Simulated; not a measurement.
# Ta3Ru: a response run at many settings, part 3 of 4

The task, for Ta3Ru: relax the cell, relax to small forces and stress and test how the response depends on the settings, sound and unsound.

DFT LDA, scalar-relativistic, plane waves, PAW.

### 5 Tight relaxation for the response runs, with the smearing for a metal

The response runs start from a cell at rest, found with their own mesh and filling of the bands.

input.yaml reads:

```yaml
crystal:
  lattice:
    - [0.0, 3.172113855, 3.172113855]
    - [3.172113855, 0.0, 3.172113855]
    - [3.172113855, 3.172113855, 0.0]
  atoms:
    - { symbol: Ta, position: [0.25, 0.25, 0.25] }
    - { symbol: Ta, position: [0.75, 0.75, 0.75] }
    - { symbol: Ta, position: [0.5, 0.5, 0.5] }
    - { symbol: Ru, position: [0.0, 0.0, 0.0] }
basis:
  ecutwfc: 420
kpoints:
  mp_grid: { grid: [12, 12, 12] }
hamiltonian:
  xc: lda
scf:
  occupations: { method: fermi_dirac, width: 0.15 }
output:
  forces: true
  stress: true
  eigenvalues: true
relax:
  adjacent_minimum: "off"
  f_tol: 0.001
  max_steps: 60
  cell: { stress_tol: 0.01 }
```

Started as:

```console
$ dft run input.yaml --threads 1 --pin off --max-ram 3072MiB --backend cpu --events-out ev --progress --plain --runs-dir out
```

The program printed:

```text
Warning: RAYON_NUM_THREADS=1 ignored (pool sized by the plan → 1); use --threads N
band count auto-derived: 34 (N_el = 55.0; filled up to band 28; 33 by the electrons, moments and atoms)
Engine: dft, x86_64-unknown-linux-gnu
Pseudopotentials: kind: paw
Pseudopotential: Ta, paw, valence charge 13, recommended cutoff 420 eV (normal), Ta.paw
Pseudopotential: Ru, paw, valence charge 16, recommended cutoff 420 eV (normal), Ru.paw
Functional definition: SPW92
  exchange = slater_x
  correlation = pw_c
Crystal: 4 atoms, lattice volume = 63.838 Å³
Basis set: ecut = 420 eV, 1243 PW (Γ)
Bands: 34, of which v1, the nominal top of the filled ones, is band 28 counted from 1 (27 counted from 0)
Symmetry: 48 space group operations
Space group: Fm-3m (ITA 225), of the structure as read, at distance tolerance 4.0e-5 Å
k-points: 72 of 1728
Non-local potential: Ta, projectors of the file, l = 0: 3, l = 1: 2, l = 2: 2, l = 3: 1
Non-local potential: Ru, projectors of the file, l = 0: 3, l = 1: 2, l = 2: 2, l = 3: 1
PAW form: soft (Blöchl's): semilocal exchange-correlation on the pseudo side does not see the compensation charge
PAW frozen core: Ta, regenerated for the run's functional, and the local potential with it (the file was generated under x = pbe(κ = 0.804, μ = 0.2195149727645171), c = pbe(β = 0.06672455060314922))
PAW frozen core: Ru, regenerated for the run's functional, and the local potential with it (the file was generated under x = pbe(κ = 0.804, μ = 0.2195149727645171), c = pbe(β = 0.06672455060314922))
PAW one-centre angular grid: Ta, 590 points (default); XC on 64 Gauss nodes
PAW one-centre angular grid: Ru, 590 points (default); XC on 64 Gauss nodes
Initial density: superposition of atomic densities (neutral atoms: chi_scale 0, normalization atom), corrected by the library's trained network
Initial wavefunctions: pseudopotential atomic-orbital guess
Functional: x = slater, c = lda
SCF iter   1: F=—  HF=-34807.109110 eV  |F-HF|=—  |Δ(HF+E_count)|=         —  Δρ=1.04e-2  dr2=1.11e-1  ethr=1.77e-3  ⟨swp⟩=4.9  Hψ=8772  notcnv=0
preconditioner: auto → Kerker (q_TF=auto, 2.661 Å⁻¹)  [metal: Δε(μ)=0.039 eV  Ē_g=4.959 eV  σ=0.150 eV  W_gap=0.07  n_scr=14 (ndim 8)  ℏωp=22.3 eV  f_vac=0.000  D(μ)=2.20/eV (n_scr^D=14)]
SCF iter   2: F=—  HF=-34807.099019 eV  |F-HF|=—  |Δ(HF+E_count)|=   1.01e-2  Δρ=5.26e-3  dr2=2.79e-2  ethr=2.03e-4  ⟨swp⟩=1.0  Hψ=3024  notcnv=0
SCF iter   3: F=—  HF=-34807.095092 eV  |F-HF|=—  |Δ(HF+E_count)|=   3.93e-3  Δρ=7.32e-4  dr2=3.52e-4  ethr=5.08e-5  ⟨swp⟩=2.0  Hψ=2916  notcnv=0
SCF iter   4: F=—  HF=-34807.094987 eV  |F-HF|=—  |Δ(HF+E_count)|=   1.05e-4  Δρ=8.67e-5  dr2=2.90e-6  ethr=6.41e-7  ⟨swp⟩=2.0  Hψ=3715  notcnv=0
SCF iter   5: F=—  HF=-34807.094987 eV  |F-HF|=—  |Δ(HF+E_count)|=   5.42e-7  Δρ=2.44e-5  dr2=4.41e-7  ethr=5.27e-9  ⟨swp⟩=2.0  Hψ=4576  notcnv=0
SCF iter   6: F=-34807.094987 eV  HF=-34807.094987 eV  |F-HF|=7.70e-9  |Δ(HF+E_count)|=   3.68e-8  Δρ=4.14e-6  dr2=1.04e-8  ethr=1.82e-10  ⟨swp⟩=5.2  Hψ=8922  notcnv=0
SCF 1 converged in 6 iterations: F = -34807.094987 eV  dr2 = 1.04e-8
relax step   1: F+E_penalty+E_count = -34807.09498743 eV  Δ(F+E_penalty+E_count) = +0.000e0 eV  max|allowed force component| = 9.252e-18 eV/Å  Δτ_max = 0.0000 Å  P = +0.349 GPa  Ω = 63.838 Å³  (6 SCF iters, dr2 threshold 1.00e-7 eV, accepted)
Crystal: 4 atoms, lattice volume = 64.137 Å³
Initial density: handed on by an earlier stage of this run
Initial wavefunctions: those handed on with the density
iter 1 solved again at ethr=6.10e-6 eV; its pass at ethr=3.10e-3 eV (dr2=3.35e-3 eV) is discarded
SCF iter   1: F=—  HF=-34807.094787 eV  |F-HF|=—  |Δ(HF+E_count)|=         —  Δρ=1.55e-3  dr2=3.44e-3  ethr=6.10e-6  ⟨swp⟩=2.0  Hψ=9184  notcnv=0
preconditioner: auto → Kerker (q_TF=auto, 2.659 Å⁻¹)  [metal: Δε(μ)=0.042 eV  Ē_g=4.957 eV  σ=0.150 eV  W_gap=0.07  n_scr=14 (ndim 8)  ℏωp=22.2 eV  f_vac=0.000  D(μ)=2.28/eV (n_scr^D=14)]
SCF iter   2: F=—  HF=-34807.094532 eV  |F-HF|=—  |Δ(HF+E_count)|=   2.55e-4  Δρ=7.07e-4  dr2=7.85e-4  ethr=6.10e-6  ⟨swp⟩=1.0  Hψ=2448  notcnv=0
SCF iter   3: F=—  HF=-34807.094445 eV  |F-HF|=—  |Δ(HF+E_count)|=   8.67e-5  Δρ=1.03e-4  dr2=1.16e-5  ethr=1.43e-6  ⟨swp⟩=1.1  Hψ=2457  notcnv=0
SCF iter   4: F=—  HF=-34807.094445 eV  |F-HF|=—  |Δ(HF+E_count)|=   3.00e-7  Δρ=1.35e-5  dr2=4.65e-8  ethr=2.11e-8  ⟨swp⟩=2.0  Hψ=4119  notcnv=0
iter 5 did not close the SCF: its close was put off for the readings that it lacked (scf_convergence_deferred on its scf_iter line)
SCF iter   5: F=-34807.094445 eV  HF=-34807.094445 eV  |F-HF|=4.65e-9  |Δ(HF+E_count)|=   1.60e-9  Δρ=2.99e-6  dr2=6.86e-9  ethr=8.45e-11  ⟨swp⟩=2.1  Hψ=4601  notcnv=0
SCF iter   6: F=-34807.094445 eV  HF=-34807.094445 eV  |F-HF|=5.60e-10  |Δ(HF+E_count)|=  8.44e-10  Δρ=8.91e-7  dr2=7.49e-10  ethr=1.25e-11  ⟨swp⟩=2.0  Hψ=6047  notcnv=0
SCF 2 converged in 6 iterations: F = -34807.094445 eV  dr2 = 7.49e-10
relax step   2: F+E_penalty+E_count = -34807.09444516 eV  Δ(F+E_penalty+E_count) = +5.423e-4 eV  max|allowed force component| = 3.238e-17 eV/Å  Δτ_max = 0.0000 Å  P = -0.837 GPa  Ω = 64.137 Å³  energy of the carried Pulay correction = -8.123e-5 eV  (6 SCF iters, dr2 threshold 3.05e-7 eV, rejected (line search))
Crystal: 4 atoms, lattice volume = 63.925 Å³
iter 1 solved again at ethr=3.06e-6 eV; its pass at ethr=3.10e-3 eV (dr2=1.68e-3 eV) is discarded
SCF iter   1: F=—  HF=-34807.095229 eV  |F-HF|=—  |Δ(HF+E_count)|=         —  Δρ=1.09e-3  dr2=1.69e-3  ethr=3.06e-6  ⟨swp⟩=2.0  Hψ=9187  notcnv=0
preconditioner: auto → Kerker (q_TF=auto, 2.661 Å⁻¹)  [metal: Δε(μ)=0.054 eV  Ē_g=4.970 eV  σ=0.150 eV  W_gap=0.09  n_scr=14 (ndim 8)  ℏωp=22.3 eV  f_vac=0.000  D(μ)=2.25/eV (n_scr^D=14)]
SCF iter   2: F=—  HF=-34807.095105 eV  |F-HF|=—  |Δ(HF+E_count)|=   1.24e-4  Δρ=4.99e-4  dr2=3.88e-4  ethr=3.06e-6  ⟨swp⟩=1.0  Hψ=2448  notcnv=0
SCF iter   3: F=—  HF=-34807.095062 eV  |F-HF|=—  |Δ(HF+E_count)|=   4.29e-5  Δρ=7.24e-5  dr2=5.69e-6  ethr=7.05e-7  ⟨swp⟩=1.1  Hψ=2458  notcnv=0
SCF iter   4: F=—  HF=-34807.095059 eV  |F-HF|=—  |Δ(HF+E_count)|=   3.28e-6  Δρ=9.63e-6  dr2=2.23e-8  ethr=1.03e-8  ⟨swp⟩=2.0  Hψ=4118  notcnv=0
SCF iter   5: F=—  HF=-34807.095059 eV  |F-HF|=—  |Δ(HF+E_count)|=   3.48e-7  Δρ=2.17e-6  dr2=3.26e-9  ethr=4.05e-11  ⟨swp⟩=2.0  Hψ=4571  notcnv=0
SCF iter   6: F=—  HF=-34807.095059 eV  |F-HF|=—  |Δ(HF+E_count)|=  3.86e-10  Δρ=7.01e-7  dr2=4.24e-10  ethr=5.94e-12  ⟨swp⟩=1.0  Hψ=2448  notcnv=0
SCF iter   7: F=—  HF=-34807.095059 eV  |F-HF|=—  |Δ(HF+E_count)|=  5.82e-11  Δρ=1.33e-7  dr2=1.60e-11  ethr=1.00e-12  ⟨swp⟩=1.1  Hψ=2452  notcnv=0
SCF iter   8: F=-34807.095059 eV  HF=-34807.095059 eV  |F-HF|=0.00e0  |Δ(HF+E_count)|=    0.00e0  Δρ=1.38e-8  dr2=2.07e-13  ethr=1.00e-12  ⟨swp⟩=5.1  Hψ=9676  notcnv=0
SCF 3 converged in 8 iterations: F = -34807.095059 eV  dr2 = 2.07e-13
relax step   3: F+E_penalty+E_count = -34807.09505885 eV  Δ(F+E_penalty+E_count) = -7.142e-5 eV  max|allowed force component| = 1.318e-16 eV/Å  Δτ_max = 0.0000 Å  P = -0.002 GPa  Ω = 63.925 Å³  energy of the carried Pulay correction = -2.387e-5 eV  (8 SCF iters, accepted)
Initial wavefunctions: pseudopotential atomic-orbital guess (no wavefunctions were taken with the density)
iter 1 solved again at ethr=7.70e-8 eV; its pass at ethr=3.10e-3 eV (dr2=4.24e-5 eV) is discarded
SCF iter   1: F=—  HF=-34807.095077 eV  |F-HF|=—  |Δ(HF+E_count)|=         —  Δρ=1.77e-6  dr2=8.04e-10  ethr=7.70e-8  ⟨swp⟩=3.7  Hψ=15949  notcnv=0
eigensolver tolerance schedule: the retry pair's looser diagonalisation over-reported the residual by 52708.25 of it (diagonalisation noise at an unbounded share of the residual, at the tolerance the schedule requests for it); recorded, not acted on — ethr = c·dr2/N_el stays at c = 1.0e-1
preconditioner: auto → Kerker (q_TF=auto, 2.661 Å⁻¹)  [metal: Δε(μ)=0.050 eV  Ē_g=4.971 eV  σ=0.150 eV  W_gap=0.08  n_scr=14 (ndim 8)  ℏωp=22.3 eV  f_vac=0.000  D(μ)=2.26/eV (n_scr^D=14)]
SCF iter   2: F=—  HF=-34807.095077 eV  |F-HF|=—  |Δ(HF+E_count)|=   3.56e-7  Δρ=7.46e-7  dr2=1.93e-10  ethr=1.46e-12  ⟨swp⟩=3.7  Hψ=6087  notcnv=0
SCF iter   3: F=—  HF=-34807.095077 eV  |F-HF|=—  |Δ(HF+E_count)|=    0.00e0  Δρ=4.53e-7  dr2=6.44e-11  ethr=1.00e-12  ⟨swp⟩=1.0  Hψ=2448  notcnv=0
iter 4 did not close the SCF: its close was put off for the readings that it lacked (scf_convergence_deferred on its scf_iter line)
SCF iter   4: F=-34807.095077 eV  HF=-34807.095077 eV  |F-HF|=7.28e-12  |Δ(HF+E_count)|=  1.46e-11  Δρ=2.26e-8  dr2=1.62e-13  ethr=1.00e-12  ⟨swp⟩=1.0  Hψ=2448  notcnv=0
iter 5 did not close the SCF: its close was put off for the readings that it lacked (scf_convergence_deferred on its scf_iter line)
SCF iter   5: F=-34807.095077 eV  HF=-34807.095077 eV  |F-HF|=7.28e-12  |Δ(HF+E_count)|=    0.00e0  Δρ=4.31e-9  dr2=1.81e-14  ethr=1.00e-12  ⟨swp⟩=1.0  Hψ=2448  notcnv=0
iter 6 did not close the SCF: its close was put off for the readings that it lacked (scf_convergence_deferred on its scf_iter line)
SCF iter   6: F=-34807.095077 eV  HF=-34807.095077 eV  |F-HF|=7.28e-12  |Δ(HF+E_count)|=    0.00e0  Δρ=1.57e-9  dr2=1.80e-15  ethr=1.00e-12  ⟨swp⟩=1.0  Hψ=2448  notcnv=0
iter 7 did not close the SCF: its close was put off for the readings that it lacked (scf_convergence_deferred on its scf_iter line)
SCF iter   7: F=-34807.095077 eV  HF=-34807.095077 eV  |F-HF|=1.46e-11  |Δ(HF+E_count)|=  7.28e-12  Δρ=1.28e-9  dr2=1.35e-15  ethr=1.00e-12  ⟨swp⟩=1.0  Hψ=2448  notcnv=0
SCF iter   8: F=-34807.095077 eV  HF=-34807.095077 eV  |F-HF|=0.00e0  |Δ(HF+E_count)|=  7.28e-12  Δρ=4.52e-10  dr2=1.67e-16  ethr=1.00e-12  ⟨swp⟩=2.0  Hψ=6925  notcnv=0
SCF 4 converged in 8 iterations: F = -34807.095077 eV  dr2 = 1.67e-16
relax step   4: F+E_penalty+E_count = -34807.09507669 eV  Δ(F+E_penalty+E_count) = -1.784e-5 eV  max|allowed force component| = 1.156e-16 eV/Å  Δτ_max = 0.0000 Å  P = -0.001 GPa  Ω = 63.925 Å³  stress off target by 1.20e-3 GPa  SCF on the basis re-selected at this cell (its energy is not comparable with the rows above)  (8 SCF iters)
basis re-selected at this cell: Δ(F+E_penalty+E_count) = -1.784e-5 eV, ΔP = +0.001 GPa vs the last step (what re-selecting the basis moved, of the pressure what is left beyond the Pulay correction that the steps carried, after the strain that the cell walked since its last selection, with what the two solves' SCF thresholds leave and, on support functions, any second-order correction that the steps lacked; it is no measure of the basis error at this ecutwfc). This SCF's stress stands 1.20e-3 GPa from its target on what of the cell is left free (relax.cell.stress_tol is 1.00e-2 GPa) and its largest allowed force component is 1.16e-16 eV/Å (relax.f_tol is 1.00e-3 eV/Å): within both
SCF converged after 8 iterations
Free energy (F): -34807.095077 eV
Harris-Foulkes:  -34807.095077 eV  (|F-HF|=0.00e0)
Internal energy: -34806.920823 eV  (E = F + TS)
E sigma→0 (E₀):  -34807.007950 eV
Entropy (-TS):   -0.174253 eV (-43.563 meV/atom)
Fermi energy:    20.801743 eV
--- Per-component energies (eV) ---
  E_band       = -333.617998
  E_kinetic    = 1620.230367
  E_local      = -2941.646875  (includes V_loc(G=0)·N_el)
  E_nonlocal   = 411.803829
  E_hartree    = 1005.618250
  E_xc         = -843.027352
  E_vxc        = -854.927538  (∫ρ·V_xc dr)
  E_paw        = -27789.215748  (= ΣΔE_a)
  E_vpaw       = -580.314536  (= ΣTr[D̂ρ^β])
  E_aug_tail   = 0.000254  (compensation charges beyond the density's cutoff)
  E_ewald      = -6272.031942
  E_core_change = 1.348393  (= ΣΔE_core)
  E_smearing   = -0.174253  (= −TS)
  E_closure    = 0.000000  (closes the sum)
  Σ components = -34807.095077   (vs F -34807.095077, Δ=0.00e0)
--- Forces (eV/Å), atoms counted from 1 ---
  atom   1  Ta     0.00000000     0.00000000     0.00000000
  atom   2  Ta    -0.00000000    -0.00000000    -0.00000000
  atom   3  Ta     0.00000000    -0.00000000    -0.00000000
  atom   4  Ru    -0.00000000     0.00000000     0.00000000
  max |Σ_I F_I| component: 1.85e-17 eV/Å
--- Stress (GPa, compression-positive) ---
       -0.001204       0.000000       0.000000
        0.000000      -0.001204       0.000000
        0.000000       0.000000      -0.001204
  P = ⅓ Tr σ = -0.0012 GPa (-0.012 kbar)
--- Band table (eV; the first three rows and the last of 72) ---
  k-point 0: bands = ["-51.8589", "-46.6217", "-46.5620", "-45.9271", "-21.9219", "-21.9219", "-21.9219", "-13.3071", "-13.3071", "-13.3071", "-13.2839", "-13.2839", "-13.2839", "-12.3554", "-12.3554", "-12.3554", "12.4420", "15.6912", "15.6912", "17.9921", "17.9921", "17.9921", "18.8777", "18.8777", "18.8777", "20.5660", "20.5660", "20.5660", "21.7920", "21.7920", "25.4514", "25.4514", "25.9679", "25.9679"]
  k-point 1: bands = ["-51.8589", "-46.6201", "-46.5627", "-45.9282", "-21.9220", "-21.9220", "-21.9218", "-13.3732", "-13.3393", "-13.3393", "-13.2542", "-13.2542", "-13.2065", "-12.3676", "-12.3523", "-12.3523", "12.5676", "15.7721", "15.7721", "17.7920", "17.9540", "17.9540", "18.8958", "18.8965", "18.8965", "20.5140", "20.5140", "20.6525", "21.8087", "21.8087", "25.3874", "25.3874", "25.6791", "25.7556"]
  k-point 2: bands = ["-51.8587", "-46.6157", "-46.5648", "-45.9311", "-21.9225", "-21.9225", "-21.9215", "-13.4216", "-13.3797", "-13.3797", "-13.2208", "-13.2208", "-13.1337", "-12.3945", "-12.3437", "-12.3437", "12.9318", "16.0082", "16.0082", "17.4175", "17.8742", "17.8742", "18.7867", "18.9215", "18.9215", "20.3323", "20.3323", "20.8861", "21.8902", "21.8902", "24.1620", "25.1140", "25.1140", "25.4001"]
  k-point 71: bands = ["-51.8580", "-46.5829", "-46.5829", "-45.9491", "-21.9273", "-21.9219", "-21.9219", "-13.6746", "-13.3905", "-13.3905", "-13.3253", "-13.0027", "-12.9998", "-12.3809", "-12.3809", "-12.2663", "16.0132", "16.0132", "16.0669", "16.4326", "18.0052", "18.4908", "18.7160", "18.7160", "19.6761", "19.7930", "19.9254", "19.9254", "21.2583", "22.3016", "22.3016", "23.0971", "24.9472", "25.0100"]
--- Relaxed structure (3 steps of the walk, 2 accepted, 1 SCFs on fresh bases) ---
  F+E_penalty+E_count = -34807.09507669 eV   max|allowed force component| = 1.156e-16 eV/Å   (the final SCF, on the basis selected at the relaxed cell)
  cell:  # Å, volume = 63.9255 Å³
    - [-2.8661467685037693e-35, 3.1735696198499173, 3.1735696198499173]
    - [3.1735696198499173, 6.369215041119488e-35, 3.1735696198499173]
    - [3.1735696198499173, 3.1735696198499173, 7.32459729728741e-35]
  atoms:
    - { symbol: Ta, position: [0.24999999999999997, 0.24999999999999997, 0.24999999999999997] }
    - { symbol: Ta, position: [0.75, 0.75, 0.75] }
    - { symbol: Ta, position: [0.49999999999999994, 0.49999999999999994, 0.49999999999999994] }
    - { symbol: Ru, position: [-2.1496223417853805e-36, 2.0798314138664757e-36, 1.4776530535042444e-36] }
```

It took 82 s on 1 thread of Intel Xeon at 2.50GHz (Skylake/Cascade Lake), shared host; peak memory 0.44 GiB.

Relaxation path:

```csv
step,E - E(step 1) (eV/cell),largest force component (eV/Å),pressure (GPa),volume (Å³)
1,0.0000,0.0000,0.35,63.84
2,0.0005,0.0000,-0.84,64.14
3,-0.0001,0.0000,0.00,63.93
4,-0.0001,0.0000,0.00,63.93
```

Step 1 is the start. Step 4 repeats the geometry before it on a plane-wave basis chosen anew for that cell, so its energy need not be comparable with the rows above. Step 2 was tried and not accepted.

Lengths and angles in the start's conventional setting:

|  | before | after | change |
| --- | --- | --- | --- |
| a (Å) | 6.344 | 6.347 | 0.0 % |
| b (Å) | 6.344 | 6.347 | 0.0 % |
| c (Å) | 6.344 | 6.347 | 0.0 % |
| volume (Å³/atom) | 15.96 | 15.98 | +0.1 % |
| shortest distance (Å) | 2.747 | 2.748 | 0.0 % |
| space group (0.01 Å) | Fm-3m | Fm-3m | same |

Forces and stress were held to the start's 48 operations: a distortion of lower symmetry was not tested.

### 6 The reference run: phonons at Γ

input.yaml reads:

```yaml
crystal:
  lattice:
    - [0.0, 3.1735696198, 3.1735696198]
    - [3.1735696198, 0.0, 3.1735696198]
    - [3.1735696198, 3.1735696198, 0.0]
  atoms:
    - { symbol: Ta, position: [0.25, 0.25, 0.25] }
    - { symbol: Ta, position: [0.75, 0.75, 0.75] }
    - { symbol: Ta, position: [0.5, 0.5, 0.5] }
    - { symbol: Ru, position: [0.0, 0.0, 0.0] }
basis:
  ecutwfc: 420
kpoints:
  mp_grid: { grid: [12, 12, 12] }
hamiltonian:
  xc: lda
scf:
  occupations: { method: fermi_dirac, width: 0.15 }
output:
  eigenvalues: true
phonons:
  method: dfpt
```

Started as:

```console
$ dft run input.yaml --threads 1 --pin off --max-ram 3072MiB --backend cpu --events-out ev --progress --plain --runs-dir out
```

The program printed, shortened:

```text
Warning: RAYON_NUM_THREADS=1 ignored (pool sized by the plan → 1); use --threads N
band count auto-derived: 34 (N_el = 55.0; filled up to band 28; 33 by the electrons, moments and atoms)
zone centre: on kpoints.mp_grid the ground state, and the responses unless they are solved on pairs of k-points, stand on 163 of the mesh's 1728 k-points, reduced under 8 symmetry operations, with k and −k counted as one. Each operation leaves every solved displacement unchanged or reverses it
[...]
  k mesh reduced under 8 symmetry operations, with k and −k counted as one. Each operation leaves every solved displacement unchanged or reverses it
  ASR residual: 9.373e-4 → 0.000e0 eV/Å²; symmetrization residual: 4.514e-6 eV/Å²
  ASR residual per site (eV/Å²): 5.14e-4 5.14e-4 9.97e-5 9.37e-4
  Γ frequencies (cm⁻¹): 0.00 0.00 0.00 163.03 163.03 163.03 187.14 187.14 187.14 191.50 191.50 191.50
  non-analytic LO–TO correction: not included (Born effective charges unavailable; polar crystals: no LO–TO splitting at Γ)
```

It took 5.2 min on 1 thread of Intel Xeon at 2.50GHz (Skylake/Cascade Lake), shared host; peak memory 1.2 GiB.

Optical levels at the zone centre, without the three acoustic modes (i: imaginary):

```csv
cm⁻¹,meV,modes
163,20.2,3
187,23.2,3
192,23.7,3
```

### 7 Changed: field response asked for

Changes to input.yaml since step 6:

```diff
@@ -18,2 +18,3 @@
   occupations: { method: fermi_dirac, width: 0.15 }
+  max_iter: 90
 output:
@@ -22 +23,2 @@
   method: dfpt
+  dielectric: true
```

Started as:

```console
$ dft run input.yaml --threads 1 --pin off --max-ram 3072MiB --backend cpu --events-out ev --progress --plain --runs-dir out
```

The program printed:

```text
Error: inconsistent input (total_charge, phonons.dielectric): the neutral cell has an odd electron count (55.000), which no filling of whole bands holds here — the response to a homogeneous field is an insulator's; give the cell's own charge, if that leaves an even count, or lock an odd total moment (magnetization.spin_polarized: true, magnetization.spin_locking.lock_magnetization: hard, an odd magnetization.initial_magnetization), or remove phonons.dielectric
```

Run time: 0.59 s. Hardware: 1 thread of Intel Xeon at 2.50GHz (Skylake/Cascade Lake), shared host; peak memory 0.092 GiB.

The program refused the input.

### 8 Changed: finite displacements of 0.003 Å in the cell itself

Changes to input.yaml since step 7:

```diff
@@ -18,3 +18,2 @@
   occupations: { method: fermi_dirac, width: 0.15 }
-  max_iter: 90
 output:
@@ -22,3 +21,5 @@
 phonons:
-  method: dfpt
-  dielectric: true
+  method: fd
+  amplitude: 0.003
+  supercell: [1, 1, 1]
+  dielectric: false
```

Started as:

```console
$ dft run input.yaml --threads 1 --pin off --max-ram 3072MiB --backend cpu --events-out ev --progress --plain --runs-dir out
```

The program printed, shortened:

```text
Warning: RAYON_NUM_THREADS=1 ignored (pool sized by the plan → 1); use --threads N
band count auto-derived: 36 (N_el = 55.0; filled up to band 28; 33 by the electrons, moments and atoms)
[...]
[... 4 set-up lines as earlier in the session ...]
[...]
  ASR residual: 6.856e-4 → 0.000e0 eV/Å²; symmetrization residual: 1.393e-4 eV/Å²
  largest component of a force at the reference: 2.8e-17 eV/Å
  ASR residual per site (eV/Å²): 3.25e-5 3.25e-5 2.51e-4 6.86e-4
  Γ frequencies (cm⁻¹): 0.00 0.00 0.00 163.02 163.02 163.02 187.14 187.14 187.14 191.49 191.49 191.49
  density of states and harmonic sums: on the 17×17×17 q-mesh, interpolated from the force constants of a 1×1×1 supercell (no non-analytic term)
  largest difference from the sums on the solved wave vectors: F 5.34e-1 eV, S 7.93e-4 and C_V 2.58e-4 eV/K
[...]
```

Run time: 4.3 min. Hardware: 1 thread of Intel Xeon at 2.50GHz (Skylake/Cascade Lake), shared host; peak memory 0.71 GiB.

### 9 Changed: Raman tensors under finite displacements

Changes to input.yaml since step 8:

```diff
@@ -18,2 +18,3 @@
   occupations: { method: fermi_dirac, width: 0.15 }
+  max_iter: 60
 output:
@@ -22,4 +23,5 @@
   method: fd
-  amplitude: 0.003
+  amplitude: 0.01
   supercell: [1, 1, 1]
   dielectric: false
+  raman: true
```

Started as:

```console
$ dft run input.yaml --threads 1 --pin off --max-ram 3072MiB --backend cpu --events-out ev --progress --plain --runs-dir out
```

The program printed:

```text
Error: invalid value for `phonons.raman`: set with method: fd — Raman tensors are formed of the response to a field inside a basis, which finite displacements do not solve; remove raman or use method: dfpt
```

Run time: 0.05 s. Hardware: 1 thread of Intel Xeon at 2.50GHz (Skylake/Cascade Lake), shared host; peak memory 0.038 GiB.

The input was turned down before any cycle.

(Part 3 of 4 ends here.)
